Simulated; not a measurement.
A first try at a projected density of states of TaRe, space group Cmmm, using the program, Python API.

`pdos_tare.py`
```python
import dft as az
import numpy as np

xtal = (
    az.Lattice.of((1.596333, -2.289316, 0.0), (1.596333, 2.289316, 0.0), (0.0, 0.0, 4.444093))
    .atom("Ta", (0.5, 0.5, 0.5))
    .atom("Re", (0.0, 0.0, 0.0))
)

calc = (
    xtal.calculation()
    .kpoints(10, 10, 6, center="gamma")
    .basis(17 * az.Ha)
    .functional("lda")
    .occupations("fermi_dirac", width=50 * az.meV)
    .scf(extra_bands=10)
    .density_of_states(projected=True, energy_step=0.05)
)
def show(event):
    row = event["data"]
    if event["event"] == "scf_iter" and row.get("harris_foulkes_ev") is not None:
        print(f"  iteration {row['iter']:3d}  Harris-Foulkes {row['harris_foulkes_ev']:.5f} eV  residual {row['dr2_ev']:.2e}")


done = calc.session().plan().execute(on_event=show)
summary = done.report

dos = done.density_of_states()
energy = np.asarray(dos.energies_ev)
curves = {}
for site in done.projected_density_of_states().sites:
    for shell in site.shells:
        weight = sum(np.sum(curve.g_bin_mean_per_ev, axis=0) for curve in shell.curves)
        name = f"{site.species} {shell.label}"
        curves[name] = curves.get(name, 0) + weight

step = energy[1] - energy[0]
windows = [(-10, -5), (-5, 0), (0, 6)]
print("states by shell in windows of E - E_F (eV):", windows)
for name, g in curves.items():
    print(f"{name:8s}", " ".join(f"{step * g[(energy >= a) & (energy < b)].sum():8.3f}" for a, b in windows))
filled = (energy < 0) & (energy > -10)
for name, g in curves.items():
    if g[filled].sum() * step > 0.5:
        print(f"centre of {name}: {np.average(energy[filled], weights=g[filled]):.2f} eV")
```

Output of `python pdos_tare.py`:
```text
  iteration   1  Harris-Foulkes -20290.61004 eV  residual 1.22e-01
  iteration   2  Harris-Foulkes -20290.60643 eV  residual 9.80e-02
  iteration   3  Harris-Foulkes -20290.59457 eV  residual 4.46e-03
  iteration   4  Harris-Foulkes -20290.59382 eV  residual 1.01e-04
  iteration   5  Harris-Foulkes -20290.59380 eV  residual 1.89e-06
  iteration   6  Harris-Foulkes -20290.59380 eV  residual 3.18e-08
  iteration   7  Harris-Foulkes -20290.59380 eV  residual 2.04e-09
states by shell in windows of E - E_F (eV): [(-10, -5), (-5, 0), (0, 6)]
Ta 5S       0.000    0.000    0.000
Ta 6S       0.000    0.000    0.000
Ta 5P       0.000    0.000    0.000
Ta 5D       0.000    0.000    0.000
Re 5S       0.000    0.000    0.000
Re 6S       0.000    0.000    0.000
Re 5P       0.000    0.000    0.000
Re 5D       0.000    0.000    0.000
```

The script ran to its end, but the result can't be trusted. Why?

The fault: the energies of the density of states are absolute, and the Fermi level isn't subtracted. Mended:

```diff
--- before
+++ after
@@ -28,3 +28,3 @@
 dos = done.density_of_states()
-energy = np.asarray(dos.energies_ev)
+energy = np.asarray(dos.energies_ev) - dos.fermi_ev
 curves = {}
```

After the fix:

```console
$ python pdos_tare.py
  iteration   1  Harris-Foulkes -20290.61004 eV  residual 1.22e-01
  iteration   2  Harris-Foulkes -20290.60643 eV  residual 9.80e-02
  iteration   3  Harris-Foulkes -20290.59457 eV  residual 4.46e-03
  iteration   4  Harris-Foulkes -20290.59382 eV  residual 1.01e-04
  iteration   5  Harris-Foulkes -20290.59380 eV  residual 1.89e-06
  iteration   6  Harris-Foulkes -20290.59380 eV  residual 3.18e-08
  iteration   7  Harris-Foulkes -20290.59380 eV  residual 2.04e-09
states by shell in windows of E - E_F (eV): [(-10, -5), (-5, 0), (0, 6)]
Ta 5S       0.022    0.008    0.010
Ta 6S       0.447    0.349    0.309
Ta 5P       0.024    0.071    0.016
Ta 5D       0.453    3.551    5.106
Re 5S       0.020    0.004    0.012
Re 6S       0.550    0.290    0.375
Re 5P       0.018    0.048    0.011
Re 5D       0.695    5.192    3.754
centre of Ta 6S: -4.82 eV
centre of Ta 5D: -2.84 eV
centre of Re 6S: -5.23 eV
centre of Re 5D: -3.14 eV
```

What to keep in mind:
- Absolute energies stand on the zero of these potentials, so only differences at equal settings mean something. A total without «per atom» is that of the whole cell that was run.
- Spin is left out of this run.
- The mesh is modest for a metal, so energies can be off by several to tens of meV an atom and pressures by half a GPa or more; differences at equal mesh fare better.
- Spin-orbit coupling, which matters for elements this heavy, is left out.
- This cell is a computed structure, which may not be the phase found in nature.
- Curves are summed over the cell's atoms. Only shells that the potentials hold have channels, so projections don't add up to the total, least of all where a shell is missing (p of most metals); heights and places of peaks move with the mesh.
- The density of states is complete only as far up as bands were computed.
- A band centre counts only the states inside the window taken.
- Wall time of the script: 6.3 s on 1 thread of Arm Neoverse V1, with other jobs on the host, peak memory 0.43 GiB.
